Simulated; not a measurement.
# C₅H₁₄GaNO: one molecule under many settings

How do the results and run time of C₅H₁₄GaNO respond when the settings are drawn wide?

The runs use an electronic-structure code, Gaussian basis; the settings change from run to run.

### 1 The molecule

An earlier PBE0-D4 in a triple-zeta def2 set relaxation fixed the geometry.

SMILES `C[CH2][Ga]([O]C)[N](C)C`, 22 atoms, charge 0, spin multiplicity 1.

Atoms are counted from 1 here; the program's logs count them from 0.

Bond lengths: C1–C2 1.525 Å, C1–H9 1.092 Å, C1–H10 1.094 Å, C1–H11 1.092 Å, C2–Ga3 1.962 Å, C2–H12 1.095 Å, C2–H13 1.095 Å, Ga3–O4 1.791 Å, Ga3–N6 1.826 Å, O4–C5 1.396 Å, C5–H14 1.099 Å, C5–H15 1.096 Å, C5–H16 1.099 Å, N6–C7 1.440 Å, N6–C8 1.438 Å, C7–H17 1.101 Å, C7–H18 1.093 Å, C7–H19 1.101 Å and more. Angles: C2–C1–H9 111.6°, C2–C1–H10 111.4°, C2–C1–H11 111.6°, H9–C1–H10 107.7°, H9–C1–H11 106.6°, H10–C1–H11 107.7°, C1–C2–Ga3 113.7°, C1–C2–H12 110.7°, C1–C2–H13 110.7°, Ga3–C2–H12 107.9°, Ga3–C2–H13 107.8°, H12–C2–H13 105.5°, C2–Ga3–O4 115.2°, C2–Ga3–N6 124.1°, O4–Ga3–N6 120.7°, Ga3–O4–C5 129.6°, O4–C5–H14 112.7°, O4–C5–H15 108.8° and more.

### 2 BHLYP/def2-mTZVP

Set apart from the defaults: D3(BJ) with three-body dispersion.

Input file in.yaml:

```yaml
crystal:
  periodic: [false, false, false]
  atoms:
    - {symbol: C, position_ang: [1.962026, -1.121112, -2.382471]}
    - {symbol: C, position_ang: [1.954022, -0.608736, -0.946187]}
    - {symbol: Ga, position_ang: [0.169960, -0.123087, -0.290697]}
    - {symbol: O, position_ang: [-1.161626, -0.347004, -1.467824]}
    - {symbol: C, position_ang: [-2.528392, -0.103045, -1.322628]}
    - {symbol: N, position_ang: [-0.166667, 0.512478, 1.387359]}
    - {symbol: C, position_ang: [0.907773, 0.688396, 2.330071]}
    - {symbol: C, position_ang: [-1.444879, 0.885686, 1.931252]}
    - {symbol: H, position_ang: [1.340346, -2.011626, -2.495535]}
    - {symbol: H, position_ang: [2.974177, -1.379126, -2.708374]}
    - {symbol: H, position_ang: [1.569690, -0.376111, -3.077669]}
    - {symbol: H, position_ang: [2.369506, -1.358257, -0.264679]}
    - {symbol: H, position_ang: [2.599186, 0.270067, -0.844418]}
    - {symbol: H, position_ang: [-2.983946, -0.706831, -0.525723]}
    - {symbol: H, position_ang: [-3.035500, -0.362135, -2.258705]}
    - {symbol: H, position_ang: [-2.749813, 0.952251, -1.111711]}
    - {symbol: H, position_ang: [0.759193, 0.080471, 3.235516]}
    - {symbol: H, position_ang: [1.866246, 0.398340, 1.892369]}
    - {symbol: H, position_ang: [0.995818, 1.735807, 2.656621]}
    - {symbol: H, position_ang: [-1.459115, 1.941484, 2.242201]}
    - {symbol: H, position_ang: [-1.696553, 0.287055, 2.820032]}
    - {symbol: H, position_ang: [-2.241452, 0.745067, 1.201199]}
basis:
  gaussian: {orbitals: def2-mTZVP}
hamiltonian: {xc: {name: BHLYP}, dispersion: d3bjatm}
```

The run is started by

```
> dft run in.yaml --threads 2 --pin off --events-out ev --progress --plain --max-ram 22528MiB --backend cpu
```

Output:

```text
Functional definition: BHLYP
  name "BHLYP"
  cite "Becke, J. Chem. Phys. 98, 1372 (1993) doi:10.1063/1.464304"
  cite "Becke, Phys. Rev. A 38, 3098 (1988) doi:10.1103/PhysRevA.38.3098"
  cite "Lee, Yang & Parr, Phys. Rev. B 37, 785 (1988) doi:10.1103/PhysRevB.37.785"
  parameter a = 0.5
  exchange = (1 - a)*b88_x + a*exact_x
  correlation = lyp_c
2497 factors; their error is unknown
mean field evaluation 1: about -61310.7058 eV, gradient 8.4e1 eV
mean field evaluation 2: about -61307.8869 eV, gradient 9.4e1 eV
mean field evaluation 4: about -61325.1728 eV, gradient 3.5e0 eV
mean field evaluation 8: about -61325.2025 eV, gradient 4.7e-2 eV
mean field evaluation 16: about -61325.5753 eV, gradient 1.8e-4 eV
mean field -61325.57527776 eV, -2253.6733234900 hartree, gradient 7.1e-5 eV, S^2 0.000000; 0 other end points of the search recorded, 0 dependent functions left out
reference -61325.57555734 eV, -2253.6733337642 hartree; 45, 45 occupied and 171, 171 virtual orbitals, 2497 factors
Total energy: -61326.23409059 eV, -2253.6975344147 hartree
```

Wall time 7 s (2 threads of AMD EPYC 7R13, shared host).

### 3 B2GP-PLYP/pcseg-2

Options: the search for lower states set to light.

in.yaml, as its differences from that of step 2:

```diff
@@ -26,3 +26,4 @@
 basis:
-  gaussian: {orbitals: def2-mTZVP}
-hamiltonian: {xc: {name: BHLYP}, dispersion: d3bjatm}
+  gaussian: {orbitals: pcseg-2}
+hamiltonian: {xc: {name: B2GP-PLYP}}
+scf: {lower_state_search: light}
```

The run is started by

```
> dft run in.yaml --threads 2 --pin off --events-out ev --progress --plain --max-ram 22528MiB --backend cuda --devices 0, --max-vram 18GiB
```

Output:

```text
Functional definition: B2GP-PLYP
  name "B2GP-PLYP"
  cite "Karton, Tarnopolsky, Lamère, Schatz & Martin, J. Phys. Chem. A 112, 12868 (2008) doi:10.1021/jp801805p"
  cite "Becke, Phys. Rev. A 38, 3098 (1988) doi:10.1103/PhysRevA.38.3098"
  cite "Lee, Yang & Parr, Phys. Rev. B 37, 785 (1988) doi:10.1103/PhysRevB.37.785"
  parameter a = 0.65
  parameter c = 0.36
  exchange = (1 - a)*b88_x + a*exact_x
  correlation = (1 - c)*lyp_c + c*(mp2_os + mp2_ss)
2640 factors; integrals over basis functions are off by at most 9.7e-4 eV
mean field evaluation 1: about -61280.2555 eV, gradient 7.5e1 eV
mean field evaluation 2: about -61280.5743 eV, gradient 7.5e1 eV
mean field evaluation 4: about -61292.4492 eV, gradient 9.4e0 eV
mean field evaluation 8: about -61292.6235 eV, gradient 6.6e-1 eV
mean field evaluation 16: about -61292.6243 eV, gradient 1.7e-4 eV
mean field -61292.62433190 eV, -2252.4623985644 hartree, gradient 4.8e-6 eV, S^2 0.000000; 0 other end points of the search recorded, 0 dependent functions left out
16 core orbitals not correlated: weight in the atoms' cores, before any rotation towards them, 1.000 or more for the frozen orbitals, at most 0.000 for the correlated occupied ones
reference -61292.62452385 eV, -2252.4624056183 hartree; 29, 29 occupied and 404, 404 virtual orbitals, 2640 factors
second order -46.49822417 eV of doubles, -0.00000000 eV of singles
Total energy: -61309.36388455 eV, -2253.0775657777 hartree
```

Wall time 4.5 s (1 × H100 (card shared with other runs) with 2 threads of AMD EPYC 7R13, shared host); peak host memory 2.1 GiB.

### 4 B3LYP/def2-mTZVP

This run has multiplicity 3, atoms shaken by 0.03 Å, the search for lower states set to off.

Input file in.yaml:

```yaml
crystal:
  periodic: [false, false, false]
  atoms:
    - {symbol: C, position_ang: [1.923808, -1.117653, -2.354203]}
    - {symbol: C, position_ang: [1.942239, -0.570622, -0.955168]}
    - {symbol: Ga, position_ang: [0.125365, -0.134655, -0.249979]}
    - {symbol: O, position_ang: [-1.149697, -0.363665, -1.440402]}
    - {symbol: C, position_ang: [-2.537694, -0.115841, -1.318644]}
    - {symbol: N, position_ang: [-0.151697, 0.514723, 1.391279]}
    - {symbol: C, position_ang: [0.872978, 0.721791, 2.314428]}
    - {symbol: C, position_ang: [-1.464350, 0.848526, 1.955188]}
    - {symbol: H, position_ang: [1.364186, -2.022397, -2.505916]}
    - {symbol: H, position_ang: [2.950708, -1.380910, -2.714646]}
    - {symbol: H, position_ang: [1.573361, -0.343468, -3.132833]}
    - {symbol: H, position_ang: [2.378558, -1.348731, -0.260378]}
    - {symbol: H, position_ang: [2.593612, 0.262490, -0.854014]}
    - {symbol: H, position_ang: [-3.011762, -0.648820, -0.543610]}
    - {symbol: H, position_ang: [-3.033080, -0.367816, -2.300838]}
    - {symbol: H, position_ang: [-2.739447, 0.934440, -1.086585]}
    - {symbol: H, position_ang: [0.756198, 0.083857, 3.251475]}
    - {symbol: H, position_ang: [1.828355, 0.379852, 1.876904]}
    - {symbol: H, position_ang: [0.962622, 1.720973, 2.710679]}
    - {symbol: H, position_ang: [-1.448210, 1.930495, 2.198642]}
    - {symbol: H, position_ang: [-1.680209, 0.356047, 2.796021]}
    - {symbol: H, position_ang: [-2.253014, 0.722413, 1.204916]}
basis:
  gaussian: {orbitals: def2-mTZVP}
magnetization: {spin_polarized: true, initial_magnetization: 2}
hamiltonian: {xc: {name: B3LYP}}
scf: {lower_state_search: off}
```

The run is started by

```
> dft run in.yaml --threads 2 --pin off --events-out ev --progress --plain --max-ram 22528MiB --backend cpu
```

Output:

```text
Functional definition: B3LYP
  name "B3LYP"
  cite "Stephens, Devlin, Chabalowski & Frisch, J. Phys. Chem. 98, 11623 (1994) doi:10.1021/j100096a001"
  cite "Becke, Phys. Rev. A 38, 3098 (1988) doi:10.1103/PhysRevA.38.3098"
  cite "Lee, Yang & Parr, Phys. Rev. B 37, 785 (1988) doi:10.1103/PhysRevB.37.785"
  cite "Vosko, Wilk & Nusair, Can. J. Phys. 58, 1200 (1980) doi:10.1139/p80-159"
  parameter a0 = 0.2
  parameter ax = 0.72
  parameter ac = 0.81
  exchange = (1 - a0 - ax)*slater_x + ax*b88_x + a0*exact_x
  correlation = (1 - ac)*vwn_rpa_c + ac*lyp_c
these checks for a lower state are left out or cut short: stability, starts, cluster_reference, orbital_swaps, neighbouring_geometries, increment
2085 factors; integrals over basis functions are off by at most 1.1e-3 eV
mean field evaluation 1: about -61302.8752 eV, gradient 7.6e1 eV
mean field evaluation 2: about -61220.4572 eV, gradient 1.4e2 eV
mean field evaluation 4: about -61327.6199 eV, gradient 6.3e0 eV
mean field evaluation 8: about -61327.9417 eV, gradient 7.0e-1 eV
mean field evaluation 16: about -61328.0219 eV, gradient 1.8e-1 eV
mean field evaluation 32: about -61328.0911 eV, gradient 3.0e-6 eV
mean field -61328.09112577 eV, -2253.7657791988 hartree, gradient 3.0e-6 eV, S^2 2.007885; 0 other end points of the search recorded, 0 dependent functions left out
reference -61328.09151643 eV, -2253.7657935555 hartree; 46, 44 occupied and 170, 172 virtual orbitals, 2085 factors
Total energy: -61328.09151643 eV, -2253.7657935555 hartree
Checks for a lower state left out: stability, starts, cluster_reference, orbital_swaps, neighbouring_geometries, increment
```

Run time: 18 s. Hardware: 2 threads of AMD EPYC 7R13, shared host.

⟨S²⟩ 2.008.

### 5 B2GP-PLYP/def2-SVPD

This run has charge -1, multiplicity 2, a point charge of 1.00 e beside it.

Input file in.yaml:

```yaml
crystal:
  periodic: [false, false, false]
  atoms:
    - {symbol: C, position_ang: [1.962026, -1.121112, -2.382471]}
    - {symbol: C, position_ang: [1.954022, -0.608736, -0.946187]}
    - {symbol: Ga, position_ang: [0.169960, -0.123087, -0.290697]}
    - {symbol: O, position_ang: [-1.161626, -0.347004, -1.467824]}
    - {symbol: C, position_ang: [-2.528392, -0.103045, -1.322628]}
    - {symbol: N, position_ang: [-0.166667, 0.512478, 1.387359]}
    - {symbol: C, position_ang: [0.907773, 0.688396, 2.330071]}
    - {symbol: C, position_ang: [-1.444879, 0.885686, 1.931252]}
    - {symbol: H, position_ang: [1.340346, -2.011626, -2.495535]}
    - {symbol: H, position_ang: [2.974177, -1.379126, -2.708374]}
    - {symbol: H, position_ang: [1.569690, -0.376111, -3.077669]}
    - {symbol: H, position_ang: [2.369506, -1.358257, -0.264679]}
    - {symbol: H, position_ang: [2.599186, 0.270067, -0.844418]}
    - {symbol: H, position_ang: [-2.983946, -0.706831, -0.525723]}
    - {symbol: H, position_ang: [-3.035500, -0.362135, -2.258705]}
    - {symbol: H, position_ang: [-2.749813, 0.952251, -1.111711]}
    - {symbol: H, position_ang: [0.759193, 0.080471, 3.235516]}
    - {symbol: H, position_ang: [1.866246, 0.398340, 1.892369]}
    - {symbol: H, position_ang: [0.995818, 1.735807, 2.656621]}
    - {symbol: H, position_ang: [-1.459115, 1.941484, 2.242201]}
    - {symbol: H, position_ang: [-1.696553, 0.287055, 2.820032]}
    - {symbol: H, position_ang: [-2.241452, 0.745067, 1.201199]}
basis:
  gaussian: {orbitals: def2-SVPD, point_charges: [{charge: 1.00, position_ang: [5.638, -0.253, -0.832]}]}
total_charge: -1
magnetization: {spin_polarized: true, initial_magnetization: 1}
hamiltonian: {xc: {name: B2GP-PLYP}}
```

The run is started by

```
> dft run in.yaml --threads 2 --pin off --events-out ev --progress --plain --max-ram 22528MiB --backend cuda --devices 0, --max-vram 18GiB
```

Output:

```text
Functional definition: B2GP-PLYP
  name "B2GP-PLYP"
  cite "Karton, Tarnopolsky, Lamère, Schatz & Martin, J. Phys. Chem. A 112, 12868 (2008) doi:10.1021/jp801805p"
  cite "Becke, Phys. Rev. A 38, 3098 (1988) doi:10.1103/PhysRevA.38.3098"
  cite "Lee, Yang & Parr, Phys. Rev. B 37, 785 (1988) doi:10.1103/PhysRevB.37.785"
  parameter a = 0.65
  parameter c = 0.36
  exchange = (1 - a)*b88_x + a*exact_x
  correlation = (1 - c)*lyp_c + c*(mp2_os + mp2_ss)
2895 factors; integrals over basis functions are off by at most 1.1e-3 eV
mean field evaluation 1: about -61274.1653 eV, gradient 3.4e1 eV
mean field evaluation 2: about -61274.1702 eV, gradient 3.4e1 eV
mean field evaluation 4: about -61279.6015 eV, gradient 4.5e0 eV
mean field evaluation 8: about -61279.6934 eV, gradient 4.5e-1 eV
mean field evaluation 16: about -61279.6955 eV, gradient 2.2e-3 eV
a density is far from that of the atoms, so the factors are made again for it
2977 factors; integrals over basis functions are off by at most 1.0e-3 eV
mean field evaluation 32: about -61274.1653 eV, gradient 3.4e1 eV
mean field -61279.69540482 eV, -2251.9872692579 hartree, gradient 6.3e-6 eV, S^2 0.750440; 1 other end points of the search recorded, 0 dependent functions left out
16 core orbitals not correlated: weight in the atoms' cores, before any rotation towards them, 1.000 or more for the frozen orbitals, at most 0.000 for the correlated occupied ones
reference -61279.69559794 eV, -2251.9872763548 hartree; 30, 29 occupied and 247, 248 virtual orbitals, 2977 factors
second order -43.04264758 eV of doubles, -0.00000000 eV of singles
Total energy: -61295.19095107 eV, -2252.5567200791 hartree
```

It took 16 s on 1 × H100 (card shared with other runs) with 2 threads of AMD EPYC 7R13, shared host; peak host memory 1.8 GiB.

⟨S²⟩ 0.750.

(Continued in part 2 of 2.)
